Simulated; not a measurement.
# BH3 on Rh (100), part 2 of 3

This session takes Rh and sets out to prepare the clean (100) slab, then find where and how strongly BH3 adsorbs.

DFT PBE+D3(BJ), scalar-relativistic, plane waves, PAW.

## 4. Start: BH3, top (Rh)

File input.yaml:

```yaml
crystal:
  lattice:
    - [5.3647950069, 0.0, 0.0]
    - [0.0, 5.3647950069, 0.0]
    - [0.0, 0.0, 24.896865725]
  atoms:
    - { symbol: Rh, position: [0.25, 0.25, 0.3414084364] }
    - { symbol: Rh, position: [0.25, 0.75, 0.3414084364] }
    - { symbol: Rh, position: [0.75, 0.25, 0.3414084364] }
    - { symbol: Rh, position: [0.75, 0.75, 0.3414084364] }
    - { symbol: Rh, position: [0.5, 0.5, 0.4175923821] }
    - { symbol: Rh, position: [0.5, 0.0, 0.4175923821] }
    - { symbol: Rh, position: [0.0, 0.5, 0.4175923821] }
    - { symbol: Rh, position: [0.0, 0.0, 0.4175923821] }
    - { symbol: Rh, position: [0.75, 0.75, 0.494167137] }
    - { symbol: Rh, position: [0.75, 0.25, 0.494167137] }
    - { symbol: Rh, position: [0.25, 0.75, 0.494167137] }
    - { symbol: Rh, position: [0.25, 0.25, 0.494167137] }
    - { symbol: Rh, position: [0.0, 0.0, 0.5685373683] }
    - { symbol: Rh, position: [0.0, 0.5, 0.5685373683] }
    - { symbol: Rh, position: [0.5, 0.0, 0.5685373683] }
    - { symbol: Rh, position: [0.5, 0.5, 0.5685373683] }
    - { symbol: B, position: [0.0, 0.0, 0.6673449864] }
    - { symbol: H, position: [0.1885164879, 0.1103650787, 0.6756448798] }
    - { symbol: H, position: [-0.1898372058, 0.1080775283, 0.6756448798] }
    - { symbol: H, position: [0.0013207178, -0.2184426069, 0.6756448798] }
basis:
  ecutwfc: 420
kpoints:
  mp_grid: { grid: [6, 6, 1] }
hamiltonian:
  xc: pbe
  dispersion: d3bj
scf:
  occupations: { method: gaussian, width: 0.1 }
output:
  forces: true
  eigenvalues: true
relax:
  adjacent_minimum: "off"
  f_tol: 0.03
  max_steps: 70
  constraints: [{ sites: [0, 1, 2, 3, 4, 5, 6, 7] }]
efield:
  axis: 3
  dipole_correction: true
  ramp_width: 0.04
```

Started as:

```console
dft run input.yaml --threads 4 --pin off --max-ram 10240MiB --backend cpu --events-out ev --progress --plain --runs-dir out
```

Output:

```text
Warning: RAYON_NUM_THREADS=4 ignored (pool sized by the plan → 4); use --threads N
Engine: dft, x86_64-unknown-linux-gnu
Pseudopotentials: kind: paw
Pseudopotential: Rh, paw, valence charge 17, recommended cutoff 420 eV (normal), Rh.paw
Pseudopotential: B, paw, valence charge 3, recommended cutoff 420 eV (normal), B.paw
Pseudopotential: H, paw, valence charge 1, recommended cutoff 420 eV (normal), H.paw
Functional definition: PBE
  parameter kappa = 0.804
  parameter beta = 0.06672455060314922
  exchange = pbe_x(kappa = kappa, mu = beta*pi^2/3)
  correlation = pbe_c(beta = beta)
Crystal: 20 atoms, lattice volume = 716.557 Å³
Basis set: ecut = 420 eV, 13947 PW (Γ), exchange–correlation on 72×72×360 points (8 copies of the dense FFT grid, shifted against one another)
Bands: 167, of which v1, the nominal top of the filled ones, is band 139 counted from 1 (138 counted from 0)
Symmetry: 1 space group operations
Space group: P1 (ITA 1), of the structure as read, at distance tolerance 8.9e-5 Å
k-points: 20 of 36 (time reversal used)
Non-local potential: Rh, projectors of the file, l = 0: 3, l = 1: 2, l = 2: 2, l = 3: 1
Non-local potential: B, projectors of the file, l = 0: 2, l = 1: 2, l = 2: 1
Non-local potential: H, projectors of the file, l = 0: 2, l = 1: 1
PAW form: soft (Blöchl's): semilocal exchange-correlation on the pseudo side does not see the compensation charge
PAW one-centre angular grid: Rh, 590 points (default); XC on 64 Gauss nodes
PAW one-centre angular grid: B, 110 points (default); XC on 64 Gauss nodes
PAW one-centre angular grid: H, 110 points (default); XC on 64 Gauss nodes
Initial density: superposition of atomic densities (neutral atoms: chi_scale 0, normalization atom), corrected by the library's trained network
Initial wavefunctions: pseudopotential atomic-orbital guess
Functional: x = pbe(κ = 0.804, μ = 0.2195149727645171), c = pbe(β = 0.06672455060314922)
SCF iter   1: F=—  HF=-102648.052270 eV  |F-HF|=—  |Δ(HF+E_count)|=         —  Δρ=5.69e-3  dr2=8.40e-1  ethr=1.77e-3  p=-0.128 e·Å  D=-3.22e-2 V/Å  ΔV_dip=0.80 eV  dr2_dipole=4.71e-2  V_vac-E_F(+/−)=5.55/4.74 eV  ⟨swp⟩=7.3  Hψ=14122  notcnv=0  defer=64
efield: sawtooth ramp at fractional position 0.9885 (placed from the atoms, in the widest stretch of the axis that holds none; the zero of the levels goes with the place), width 0.0400; the density the first Hamiltonian is built on has a dipole p = -0.128 e·Å; the dipole correction subtracts the counter field D = -3.22e-2 V/Å, which shifts the + side's vacuum level by +0.80 eV against the − side's; the planar-averaged density in the ramp window peaks in size at 1.6e-5 e/Å³
preconditioner: auto → LDOS  [metal: Δε(μ)=0.011 eV  Ē_g=5.249 eV  σ=0.100 eV  W_gap=0.06  n_scr=130 (ndim 8)  ℏωp=17.0 eV  f_vac=0.595  D(μ)=35.77/eV (n_scr^D=330)  β→1.0]
SCF iter   2: F=—  HF=-102648.021379 eV  |F-HF|=—  |Δ(HF+E_count)|=   3.09e-2  Δρ=4.87e-3  dr2=1.49e-1  ethr=3.02e-4  p=-0.180 e·Å  D=-4.55e-2 V/Å  ΔV_dip=1.13 eV  dr2_dipole=7.62e-4  V_vac-E_F(+/−)=6.26/5.13 eV  ⟨swp⟩=2.0  Hψ=4860  notcnv=0  defer=247
SCF iter   3: F=—  HF=-102648.007307 eV  |F-HF|=—  |Δ(HF+E_count)|=   1.41e-2  Δρ=2.01e-3  dr2=5.00e-2  ethr=5.35e-5  p=-0.183 e·Å  D=-4.61e-2 V/Å  ΔV_dip=1.15 eV  dr2_dipole=2.04e-3  V_vac-E_F(+/−)=6.17/5.02 eV  ⟨swp⟩=2.4  Hψ=5436  notcnv=0  defer=247
SCF iter   4: F=—  HF=-102648.002355 eV  |F-HF|=—  |Δ(HF+E_count)|=   4.95e-3  Δρ=6.86e-4  dr2=6.18e-3  ethr=1.80e-5  p=-0.182 e·Å  D=-4.58e-2 V/Å  ΔV_dip=1.14 eV  dr2_dipole=7.83e-4  V_vac-E_F(+/−)=6.21/5.07 eV  ⟨swp⟩=2.0  Hψ=4418  notcnv=0  defer=247
SCF iter   5: F=—  HF=-102648.001684 eV  |F-HF|=—  |Δ(HF+E_count)|=   6.71e-4  Δρ=2.13e-4  dr2=1.70e-3  ethr=2.22e-6  p=-0.182 e·Å  D=-4.60e-2 V/Å  ΔV_dip=1.14 eV  dr2_dipole=1.45e-4  V_vac-E_F(+/−)=6.23/5.08 eV  ⟨swp⟩=1.8  Hψ=3692  notcnv=0  defer=233
SCF iter   6: F=—  HF=-102648.001659 eV  |F-HF|=—  |Δ(HF+E_count)|=   2.48e-5  Δρ=7.15e-5  dr2=7.10e-5  ethr=6.10e-7  p=-0.181 e·Å  D=-4.58e-2 V/Å  ΔV_dip=1.14 eV  dr2_dipole=7.42e-6  V_vac-E_F(+/−)=6.23/5.09 eV  ⟨swp⟩=2.1  Hψ=4332  notcnv=0  defer=227
SCF iter   7: F=-102648.001667 eV  HF=-102648.001670 eV  |F-HF|=2.84e-6  |Δ(HF+E_count)|=   1.14e-5  Δρ=3.14e-5  dr2=1.14e-5  ethr=8.09e-9  p=-0.181 e·Å  D=-4.58e-2 V/Å  ΔV_dip=1.14 eV  dr2_dipole=5.80e-7  V_vac-E_F(+/−)=6.23/5.09 eV  ⟨swp⟩=18.8  Hψ=17198  notcnv=0
SCF 1 converged in 7 iterations: F = -102648.001667 eV  dr2 = 1.14e-5
relax step   1: F+E_penalty+E_count = -102648.00166738 eV  Δ(F+E_penalty+E_count) = +0.000e0 eV  max|allowed force component| = 6.261e-1 eV/Å  Δτ_max = 0.0000 Å  (7 SCF iters, dr2 threshold 2.25e-5 eV, accepted)
[... from here on, the SCF cycles and remarks between the steps are left out ...]
relax step   2: F+E_penalty+E_count = -102648.15656106 eV  Δ(F+E_penalty+E_count) = -1.549e-1 eV  max|allowed force component| = 7.879e-1 eV/Å  Δτ_max = 0.1993 Å  (8 SCF iters, dr2 threshold 2.45e-5 eV, accepted)
relax step   3: F+E_penalty+E_count = -102648.27517501 eV  Δ(F+E_penalty+E_count) = -1.186e-1 eV  max|allowed force component| = 6.585e-1 eV/Å  Δτ_max = 0.1936 Å  (8 SCF iters, dr2 threshold 3.88e-5 eV, accepted)
relax step   4: F+E_penalty+E_count = -102648.37757866 eV  Δ(F+E_penalty+E_count) = -1.024e-1 eV  max|allowed force component| = 2.752e-1 eV/Å  Δτ_max = 0.1936 Å  (7 SCF iters, dr2 threshold 1.00e-4 eV, accepted)
relax step   5: F+E_penalty+E_count = -102648.52436219 eV  Δ(F+E_penalty+E_count) = -1.468e-1 eV  max|allowed force component| = 2.984e-1 eV/Å  Δτ_max = 0.1956 Å  (8 SCF iters, dr2 threshold 1.32e-5 eV, accepted)
relax step   6: F+E_penalty+E_count = -102648.72126937 eV  Δ(F+E_penalty+E_count) = -1.969e-1 eV  max|allowed force component| = 3.923e-1 eV/Å  Δτ_max = 0.1958 Å  (7 SCF iters, dr2 threshold 1.55e-5 eV, accepted)
relax step   7: F+E_penalty+E_count = -102648.94331521 eV  Δ(F+E_penalty+E_count) = -2.220e-1 eV  max|allowed force component| = 3.937e-1 eV/Å  Δτ_max = 0.1954 Å  (6 SCF iters, dr2 threshold 1.00e-4 eV, accepted)
relax step   8: F+E_penalty+E_count = -102649.09599521 eV  Δ(F+E_penalty+E_count) = -1.527e-1 eV  max|allowed force component| = 5.645e-1 eV/Å  Δτ_max = 0.1993 Å  (6 SCF iters, dr2 threshold 1.00e-4 eV, accepted)
relax step   9: F+E_penalty+E_count = -102649.23312403 eV  Δ(F+E_penalty+E_count) = -1.371e-1 eV  max|allowed force component| = 2.523e-1 eV/Å  Δτ_max = 0.1982 Å  (6 SCF iters, dr2 threshold 1.00e-4 eV, accepted)
relax step  10: F+E_penalty+E_count = -102649.30350543 eV  Δ(F+E_penalty+E_count) = -7.038e-2 eV  max|allowed force component| = 1.277e-1 eV/Å  Δτ_max = 0.1950 Å  (7 SCF iters, dr2 threshold 1.27e-5 eV, accepted)
relax step  11: F+E_penalty+E_count = -102649.34442108 eV  Δ(F+E_penalty+E_count) = -4.092e-2 eV  max|allowed force component| = 1.938e-1 eV/Å  Δτ_max = 0.1939 Å  (8 SCF iters, dr2 threshold 3.26e-6 eV, accepted)
relax step  12: F+E_penalty+E_count = -102649.39395051 eV  Δ(F+E_penalty+E_count) = -4.953e-2 eV  max|allowed force component| = 2.762e-1 eV/Å  Δτ_max = 0.1953 Å  (7 SCF iters, dr2 threshold 9.63e-6 eV, accepted)
relax step  13: F+E_penalty+E_count = -102649.48023102 eV  Δ(F+E_penalty+E_count) = -8.628e-2 eV  max|allowed force component| = 4.200e-1 eV/Å  Δτ_max = 0.1957 Å  (6 SCF iters, dr2 threshold 7.63e-5 eV, accepted)
relax step  14: F+E_penalty+E_count = -102649.62918496 eV  Δ(F+E_penalty+E_count) = -1.490e-1 eV  max|allowed force component| = 5.207e-1 eV/Å  Δτ_max = 0.1947 Å  (6 SCF iters, dr2 threshold 1.00e-4 eV, accepted)
relax step  15: F+E_penalty+E_count = -102649.84820590 eV  Δ(F+E_penalty+E_count) = -2.190e-1 eV  max|allowed force component| = 6.224e-1 eV/Å  Δτ_max = 0.1945 Å  (6 SCF iters, dr2 threshold 1.00e-4 eV, accepted)
relax step  16: F+E_penalty+E_count = -102650.07222968 eV  Δ(F+E_penalty+E_count) = -2.240e-1 eV  max|allowed force component| = 7.035e-1 eV/Å  Δτ_max = 0.1946 Å  (6 SCF iters, dr2 threshold 1.00e-4 eV, accepted)
relax step  17: F+E_penalty+E_count = -102650.24075674 eV  Δ(F+E_penalty+E_count) = -1.685e-1 eV  max|allowed force component| = 5.449e-1 eV/Å  Δτ_max = 0.1947 Å  (6 SCF iters, dr2 threshold 1.00e-4 eV, accepted)
relax step  18: F+E_penalty+E_count = -102650.35396452 eV  Δ(F+E_penalty+E_count) = -1.132e-1 eV  max|allowed force component| = 4.651e-1 eV/Å  Δτ_max = 0.2000 Å  (6 SCF iters, dr2 threshold 1.00e-4 eV, accepted)
relax step  19: F+E_penalty+E_count = -102650.40568342 eV  Δ(F+E_penalty+E_count) = -5.172e-2 eV  max|allowed force component| = 2.304e-1 eV/Å  Δτ_max = 0.1933 Å  (6 SCF iters, dr2 threshold 1.00e-4 eV, accepted)
relax step  20: F+E_penalty+E_count = -102650.41950331 eV  Δ(F+E_penalty+E_count) = -1.382e-2 eV  max|allowed force component| = 9.127e-2 eV/Å  Δτ_max = 0.1231 Å  (6 SCF iters, dr2 threshold 1.30e-5 eV, accepted)
relax step  21: F+E_penalty+E_count = -102650.42130143 eV  Δ(F+E_penalty+E_count) = -1.798e-3 eV  max|allowed force component| = 4.494e-2 eV/Å  Δτ_max = 0.0546 Å  (6 SCF iters, dr2 threshold 1.31e-6 eV, accepted)
relax step  22: F+E_penalty+E_count = -102650.42231958 eV  Δ(F+E_penalty+E_count) = -1.018e-3 eV  max|allowed force component| = 1.250e-2 eV/Å  Δτ_max = 0.0297 Å  (7 SCF iters, accepted)
SCF converged after 7 iterations
Free energy (F): -102650.422320 eV
Harris-Foulkes:  -102650.422319 eV  (|F-HF|=1.34e-7)
Internal energy: -102650.274247 eV  (E = F + TS)
E sigma→0 (E₀):  -102650.348283 eV
Entropy (-TS):   -0.148073 eV (-7.404 meV/atom)
Fermi energy:    3.623282 eV
Dipole field:    D = 0.004545 V/Å  (p = 0.017997 e·Å, saw-weighted, corrected)
Work function:   Φ+ = 4.9522 eV   Φ− = 5.0654 eV
Levels:          The Fermi level and band energies are counted from a zero that moves with the ramp; work functions are not
--- Per-component energies (eV) ---
  E_band       = -6402.800693
  E_kinetic    = 9253.947567
  E_local      = -507957.172244  (includes V_loc(G=0)·N_el)
  E_nonlocal   = 5702.179415
  E_hartree    = 247731.274098
  E_xc         = -3599.149470
  E_vxc        = -4515.643253  (∫ρ·V_xc dr)
  E_paw        = -57475.825692  (= ΣΔE_a)
  E_vpaw       = -4350.225831  (= ΣTr[D̂ρ^β])
  E_aug_tail   = 0.010148  (compensation charges beyond the density's cutoff)
  E_efield     = 0.000041  (sawtooth field / dipole correction)
  E_vefield    = 1.544352  (∫n·V_field dr)
  E_ewald      = 203702.270074
  E_disp       = -7.808183  (pairwise vdW)
  E_smearing   = -0.148073  (= −TS)
  E_closure    = -0.000000  (closes the sum)
  Σ components = -102650.422320   (vs F -102650.422320, Δ=0.00e0)
--- Forces (eV/Å), atoms counted from 1 ---
  atom   1  Rh     0.08155777    -0.00009239     0.43756053
  atom   2  Rh    -0.07361118     0.00017969     0.25520685
  atom   3  Rh    -0.04889489     0.00021603     0.26661123
  atom   4  Rh     0.01122494    -0.00056407     0.44129731
  atom   5  Rh     0.07122188     0.05884799    -0.49435506
  atom   6  Rh     0.07255017    -0.05724676    -0.49389993
  atom   7  Rh    -0.05537411     0.06004647    -0.20061992
  atom   8  Rh    -0.05492328    -0.05917646    -0.20086525
  atom   9  Rh     0.00094203    -0.00303329    -0.00773667
  atom  10  Rh     0.00147491     0.00040235    -0.00249744
  atom  11  Rh    -0.00019810    -0.00305122    -0.00219178
  atom  12  Rh     0.00752341    -0.00485497     0.00380089
  atom  13  Rh     0.00547625    -0.00703241    -0.00163952
  atom  14  Rh     0.00092490     0.00762133    -0.00481190
  atom  15  Rh    -0.00325366     0.01245539    -0.00189012
  atom  16  Rh    -0.00433323    -0.00634851    -0.00173281
  atom  17  B     -0.01249603    -0.00103071    -0.00424657
  atom  18  H      0.00402768     0.00327625     0.00787948
  atom  19  H     -0.00825601     0.00013777    -0.00309409
  atom  20  H      0.00446927    -0.00076968     0.00730014
  max |Σ_I F_I| component: 7.53e-5 eV/Å
--- Band table (eV; the first three rows and the last of 20) ---
  k-point 0: bands = ["-75.2602", "-75.2199", "-75.1850", "-75.1628", "-75.1619", "-75.1483", "-75.1237", "-75.0448", "-74.9124", "-74.8758", "-74.5908", "-74.5527", "-74.5252", "-74.4905", "-74.4825", "-74.4448", "-43.3982", "-43.3866", "-43.3864", "-43.3691", "-43.3561", "-43.3552", "-43.3290", "-43.1649", "-43.1564", "-43.1334", "-43.1087", "-43.0523", "-43.0503", "-43.0253", "-43.0103", "-43.0090", "-42.9740", "-42.9416", "-42.9317", "-42.8646", "-42.8424", "-42.8353", "-42.8352", "-42.8294", "-42.8140", "-42.7894", "-42.7843", "-42.7370", "-42.7139", "-42.6833", "-42.6091", "-42.6059", "-42.5915", "-42.5912", "-42.5171", "-42.4190", "-42.4162", "-42.3561", "-42.3434", "-42.3082", "-42.2822", "-42.2616", "-42.2574", "-42.2567", "-42.2520", "-42.2420", "-42.2244", "-42.2231", "-5.9995", "-3.5660", "-2.6496", "-2.5322", "-2.3245", "-2.2192", "-2.2059", "-2.1064", "-2.0487", "-2.0217", "-1.9696", "-1.9348", "-1.8956", "-1.6585", "-1.6121", "-1.4689", "-1.2957", "-1.1901", "-1.0239", "-0.7627", "-0.7385", "-0.6649", "-0.6017", "-0.2461", "-0.2415", "-0.1401", "0.2139", "0.2229", "0.2950", "0.3049", "0.3534", "0.3593", "0.4099", "0.6076", "0.6195", "0.8367", "0.8512", "0.8539", "0.8655", "0.9559", "0.9608", "1.1696", "1.3315", "1.3674", "1.4175", "1.7099", "1.7150", "1.8366", "1.8393", "1.8822", "1.9496", "1.9999", "2.0927", "2.1131", "2.3347", "2.6511", "2.8309", "2.8727", "2.9028", "3.0887", "3.1540", "3.2379", "3.2711", "3.2857", "3.2874", "3.3900", "3.4065", "3.4326", "3.5174", "3.5323", "3.6953", "3.9016", "3.9425", "3.9554", "4.0074", "4.0320", "4.0741", "4.0924", "4.2558", "4.2619", "4.3623", "4.5206", "4.6428", "4.6428", "4.6699", "5.0142", "5.0549", "5.2077", "5.4197", "5.7097", "5.7516", "6.3510", "6.4170", "6.5367", "6.5891", "6.5947", "8.0555", "8.0617", "8.1181", "8.6087", "9.1632", "9.4283", "9.4314"]
[... 3 lines left out ...]
--- Relaxed structure (22 steps of the walk, 22 accepted, 0 SCFs on fresh bases) ---
  F+E_penalty+E_count = -102650.42231958 eV   max|allowed force component| = 1.250e-2 eV/Å
  atoms:
    - { symbol: Rh, position: [0.25, 0.25, 0.3414084364] }
    - { symbol: Rh, position: [0.25, 0.75, 0.3414084364] }
    - { symbol: Rh, position: [0.75, 0.25, 0.3414084364] }
    - { symbol: Rh, position: [0.75, 0.75, 0.3414084364] }
    - { symbol: Rh, position: [0.5, 0.5, 0.4175923821] }
    - { symbol: Rh, position: [0.5, 0.0, 0.4175923821] }
    - { symbol: Rh, position: [0.0, 0.5, 0.4175923821] }
    - { symbol: Rh, position: [0.0, 0.0, 0.4175923821] }
    - { symbol: Rh, position: [0.7501097491578271, 0.7499809119244765, 0.4936906912794651] }
    - { symbol: Rh, position: [0.7476765302653173, 0.24995271864512908, 0.49420501183938925] }
    - { symbol: Rh, position: [0.2529783836484978, 0.7500656326987023, 0.4941432038766613] }
    - { symbol: Rh, position: [0.24808587482450045, 0.2501012025223064, 0.49313597177033136] }
    - { symbol: Rh, position: [0.004368791701711779, 0.004308673872275128, 0.5703466550446307] }
    - { symbol: Rh, position: [0.004353817233658052, 0.49558332316654263, 0.5703742459203578] }
    - { symbol: Rh, position: [0.5014117051041758, -0.0008655124885762796, 0.569622798901504] }
    - { symbol: Rh, position: [0.501353093189641, 0.5005245462729149, 0.5695933874259127] }
    - { symbol: B, position: [-0.2301088218132674, -0.24981651120327183, 0.6163940707731528] }
    - { symbol: H, position: [-0.06893809307899572, -0.045998746504474476, 0.6336463002907214] }
    - { symbol: H, position: [-0.35775295152581754, -0.2491489865389694, 0.6572047103134638] }
    - { symbol: H, position: [-0.07145524080621767, -0.4556136440734195, 0.633609614318055] }
```

Run time: 16 min. Hardware: 4 threads of Intel Xeon Platinum 8488C (Sapphire Rapids), shared host; peak memory 3.6 GiB.

The steps of the relaxation:

```csv
step,E - E(step 1) (eV/cell),largest force component (eV/Å)
1,0.0000,0.6261
2,-0.1549,0.7879
3,-0.2735,0.6585
4,-0.3759,0.2752
5,-0.5227,0.2984
6,-0.7196,0.3923
7,-0.9416,0.3937
8,-1.0943,0.5645
9,-1.2315,0.2523
10,-1.3018,0.1277
11,-1.3428,0.1938
12,-1.3923,0.2762
13,-1.4786,0.4200
14,-1.6275,0.5207
15,-1.8465,0.6224
16,-2.0706,0.7035
17,-2.2391,0.5449
18,-2.3523,0.4651
19,-2.4040,0.2304
20,-2.4178,0.0913
21,-2.4196,0.0449
22,-2.4207,0.0125
```

Step 1 is the start.

From the log: work function 4.95 eV (top face), 5.07 eV (bottom face); dipole along +c 0.018 e·Å per cell.

(Part 2 of 3 ends here.)
